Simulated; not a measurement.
# LiHg: stress in a strained cell, part 2 of 2

LiHg is deformed so: zz strain of +1 %. What stress and forces result, by LAPW, PAW and all-electron datasets made for the crystal?

DFT PBEsol; a database cell (COD). «Crystal datasets» are all-electron PAW datasets made for this crystal. The steps go on from the part before.

### 5 All-electron PAW on datasets made for the crystal

Contents of input.yaml:

```yaml
crystal:
  lattice:
    - [3.287, 0.0, 0.0]
    - [0.0, 3.287, 0.0]
    - [0.0, 0.0, 3.31987]
  atoms:
    - { symbol: Li, position: [0.0, 0.0, 0.0] }
    - { symbol: Hg, position: [0.5, 0.5, 0.5] }
kpoints:
  mp_grid: { grid: [12, 12, 12] }
scf:
  occupations: { method: fermi_dirac, width: 0.05 }
hamiltonian:
  xc: pbesol
  pseudopotentials: { kind: all_electron, datasets: crystal }
output:
  forces: true
  stress: true
  eigenvalues: true
  efg: { contact_densities: true }
```

Started as:

```
$ dft run input.yaml --threads 1 --pin off --max-ram 3072MiB --backend cpu --events-out ev --progress --plain --runs-dir out
```

The log of the run:

```text
hamiltonian.pseudopotentials.datasets: crystal makes datasets for this crystal and solves the spheres of its atoms anew in each pass: cutoff 260.0 eV, the density's 1040.0 eV; for an error of 0.50 meV an atom under PBE, 1.0 meV for the cell; an energy difference from a run of another recipe may be off by several times the error for the cell, under r2SCAN by more, where some 0.1 meV an atom stays at smaller errors; Li in spheres of 1.376 Å, 1 of its electrons in bands; Hg in spheres of 1.376 Å, 12 of its electrons in bands
Hg: output.efg is read without spin–orbit coupling, which moves field gradients at and beside such atoms by some per cent and up to a factor of two; PAW files take it under magnetization.noncollinear and magnetization.spin_orbit
Engine: dft
Pseudopotentials: kind: all_electron
Pseudopotential: Li, paw, valence charge 1, recommended cutoff 260 eV (normal), Koelling and Harmon's equation, gaussian nucleus
Pseudopotential: Hg, paw, valence charge 12, recommended cutoff 260 eV (normal), Koelling and Harmon's equation, gaussian nucleus
Functional definition: PBEsol
  exchange = pbesol_x
  correlation = pbesol_c
Crystal: 2 atoms, lattice volume = 35.869 Å³
Basis set: ecut = 260 eV, 341 PW (Γ), exchange–correlation on 36×36×36 points (8 copies of the dense FFT grid, shifted against one another)
Bands: 11, of which v1, the nominal top of the filled ones, is band 7 counted from 1 (6 counted from 0)
Symmetry: 16 space group operations
Space group: P4/mmm (ITA 123), of the structure as read, at distance tolerance 3.3e-5 Å
k-points: 196 of 1728
Non-local potential: Li, projectors of the file, l = 0: 1, l = 1: 1
Non-local potential: Hg, projectors of the file, l = 0: 1, l = 1: 1, l = 2: 2
PAW form: soft (Blöchl's): semilocal exchange-correlation on the pseudo side does not see the compensation charge
PAW one-centre angular grid: Li, 110 points (default); XC on its mesh's 2121 points in the sphere
PAW one-centre angular grid: Hg, 590 points (default); XC on its mesh's 1813 points in the sphere
Initial density: superposition of atomic densities (neutral atoms: chi_scale 0, normalization atom)
Initial wavefunctions: pseudopotential atomic-orbital guess
Functional: x = pbesol(κ = 0.804, μ = 0.12345679012345678), c = pbesol(β = 0.046)
iter 1 solved again at ethr=9.27e-3 eV; its pass at ethr=1.00e-1 eV (dr2=1.20e0 eV) is discarded
SCF iter   1: F=—  HF=-533888.607627 eV  |F-HF|=—  |Δ(HF+E_count)|=         —  Δρ=4.69e-2  dr2=1.19e0  ethr=9.27e-3  ⟨swp⟩=2.2  Hψ=12712  notcnv=0
preconditioner: auto → none  [metal: Δε(μ)=0.109 eV  Ē_g=11.907 eV  σ=0.050 eV  W_gap=0.47  n_scr=6 (ndim 8)  ℏωp=22.4 eV  f_vac=0.006  D(μ)=0.50/eV (n_scr^D=0)  sad-step TF]
SCF iter   2: F=—  HF=-533888.391305 eV  |F-HF|=—  |Δ(HF+E_count)|=   2.16e-1  Δρ=2.36e-2  dr2=3.37e-1  ethr=9.15e-3  ⟨swp⟩=2.1  Hψ=4324  notcnv=0  defer=1
iter 3 solved again at ethr=1.10e-4 eV; its pass at ethr=2.59e-3 eV (dr2=1.44e-2 eV) is discarded
SCF iter   3: F=—  HF=-533888.261170 eV  |F-HF|=—  |Δ(HF+E_count)|=   1.30e-1  Δρ=7.03e-3  dr2=1.43e-2  ethr=1.10e-4  ⟨swp⟩=2.0  Hψ=10165  notcnv=0  defer=1
SCF iter   4: F=—  HF=-533888.269849 eV  |F-HF|=—  |Δ(HF+E_count)|=   8.68e-3  Δρ=1.98e-3  dr2=1.12e-3  ethr=1.10e-4  ⟨swp⟩=3.1  Hψ=4605  notcnv=0  defer=1
SCF iter   5: F=—  HF=-533888.271555 eV  |F-HF|=—  |Δ(HF+E_count)|=   1.71e-3  Δρ=5.57e-4  dr2=1.09e-4  ethr=8.58e-6  ⟨swp⟩=3.0  Hψ=5273  notcnv=0  defer=1
SCF iter   6: F=—  HF=-533888.271531 eV  |F-HF|=—  |Δ(HF+E_count)|=   2.41e-5  Δρ=4.67e-5  dr2=8.13e-7  ethr=8.42e-7  ⟨swp⟩=3.0  Hψ=4204  notcnv=0
SCF iter   7: F=-533888.271531 eV  HF=-533888.271531 eV  |F-HF|=9.08e-9  |Δ(HF+E_count)|=   1.60e-7  Δρ=4.23e-6  dr2=9.14e-9  ethr=6.26e-9  ⟨swp⟩=3.0  Hψ=4086  notcnv=0
SCF 1 converged in 7 iterations: F = -533888.271533 eV  dr2 = 9.14e-9
  Residual-converged pass: ⟨swp⟩=3.6  Hψ=4402  notcnv=0  max |occ|·‖R‖ = 5.2e-6 eV (tolerance 5.3e-6 eV)  dr2=8.93e-9  dr2_onsite=3.75e-9  max |Δocc| = 2.7e-9
SCF converged after 7 iterations
Free energy (F): -533888.271533 eV
Harris-Foulkes:  -533888.271533 eV  (|F-HF|=9.08e-9)
Internal energy: -533888.267066 eV  (E = F + TS)
E sigma→0 (E₀):  -533888.269299 eV
Entropy (-TS):   -0.004468 eV (-2.234 meV/atom)
Past the cutoff: the bands carry plane waves up to 1.75 times it, of which those up to 1.5 times it add -0.000194 eV an atom, each by itself; the spheres take 0.000299 eV an atom off the energy for waves past 1.75 times it
By the cutoff:   a pressure is off by up to 0.007 GPa (1.2 times the spheres' own share and the shells' term, over an atom's volume, and 0.004 GPa: a bound that held against runs at twice the plane waves)
Past the cutoffs: a stress includes 0.0002 GPa for waves and charges beyond them, in addition to the slope of what the spheres take
In the spheres:  the bands' charges fall short by 5.8e-8 e at most (sound up to 1e-3)
Fermi energy:    12.969201 eV
--- Per-component energies (eV) ---
  The terms above E_closure are by the made datasets' own strengths, without shells solved beside the bands.
--- Forces (eV/Å), atoms counted from 1 ---
  atom   1  Li    -0.00000000     0.00000000     0.00000000
  atom   2  Hg     0.00000000    -0.00000000     0.00000000
  max |Σ_I F_I| component: 3.13e-30 eV/Å
--- Stress (GPa, compression-positive) ---
       -1.355817       0.000000       0.000000
        0.000000      -1.355817       0.000000
        0.000000       0.000000      -1.361192
  P = ⅓ Tr σ = -1.3576 GPa (-13.576 kbar)
--- PAW observables at the nuclei: V_zz in 10²¹ V/m², potentials from the cell's mean, atoms counted from 1 ---
  atom   1  Li V_zz =    +0.000217   η = 0.0000   by run symmetry: allowed
            electrostatic potential = -172.910674 V   contact ρ = 93.074597 e/Å³
  atom   2  Hg V_zz =    +0.169261   η = 0.0000   by run symmetry: allowed
            electrostatic potential = -16787.302507 V   contact ρ = 14102909.464982 e/Å³
--- Band table (eV; the first three rows and the last of 196) ---
  k-point 0: bands = ["4.7569", "5.0601", "5.0849", "6.2420", "6.2420", "6.2592", "17.9076", "18.1690", "18.1690"]
  k-point 1: bands = ["4.8306", "5.0678", "5.1470", "6.2130", "6.2130", "6.2616", "17.2087", "18.3122", "18.3122"]
  k-point 2: bands = ["4.9445", "5.0888", "5.4334", "6.1350", "6.1350", "6.2685", "15.7522", "18.7316", "18.7316"]
  k-point 195: bands = ["5.1717", "5.1927", "5.1927", "6.6949", "6.7237", "13.9714", "15.3247", "15.3247", "15.3786"]
```

Wall time 11 s (1 thread of Intel Xeon Platinum 8488C (Sapphire Rapids), shared host); peak memory 0.52 GiB.

In short: pressure -1.36 GPa; no gap; Vzz Li1 0 (by symmetry or below 0.004), Hg2 0.17 (η = 0.00) (10²¹ V/m²).

### 6 Stress and forces compared

Stress (GPa, compression positive):

```tsv
method	xx	yy	zz	yz	xz	xy
LAPW	-1.35	-1.35	-1.36	0.00	0.00	0.00
PAW	-1.34	-1.34	-1.34	0.00	0.00	0.00
crystal datasets	-1.36	-1.36	-1.36	0.00	0.00	0.00
```

| method | pressure (GPa) | Vzz Hg2 (10²¹ V/m²) | SCF cycles, all passes |
| --- | --- | --- | --- |
| LAPW | -1.36 | – | 8 |
| PAW | -1.34 | 0.17 | 6 |
| crystal datasets | -1.36 | 0.17 | 7 |

### 7 Summary of results

The summary covers parts 1 to 2.

```
                                 quantity                                              value
                                 pressure  LAPW -1.36, PAW -1.34, crystal datasets -1.36 GPa
largest shear or deviatoric stress (LAPW)                                           0.00 GPa
```

**Reading.** The largest part of the stress beyond the pressure is 0.00 GPa in size, in the zz component; the atoms are carried along and not relaxed. No run of the undeformed cell stands beside it, so the pressure holds what the given cell had before the change. Crystal datasets: stress within 0.01 GPa of LAPW. Spin-orbit coupling is left out, though the cell holds Hg; in elements this heavy it can shift bands and gaps by tenths of an eV.
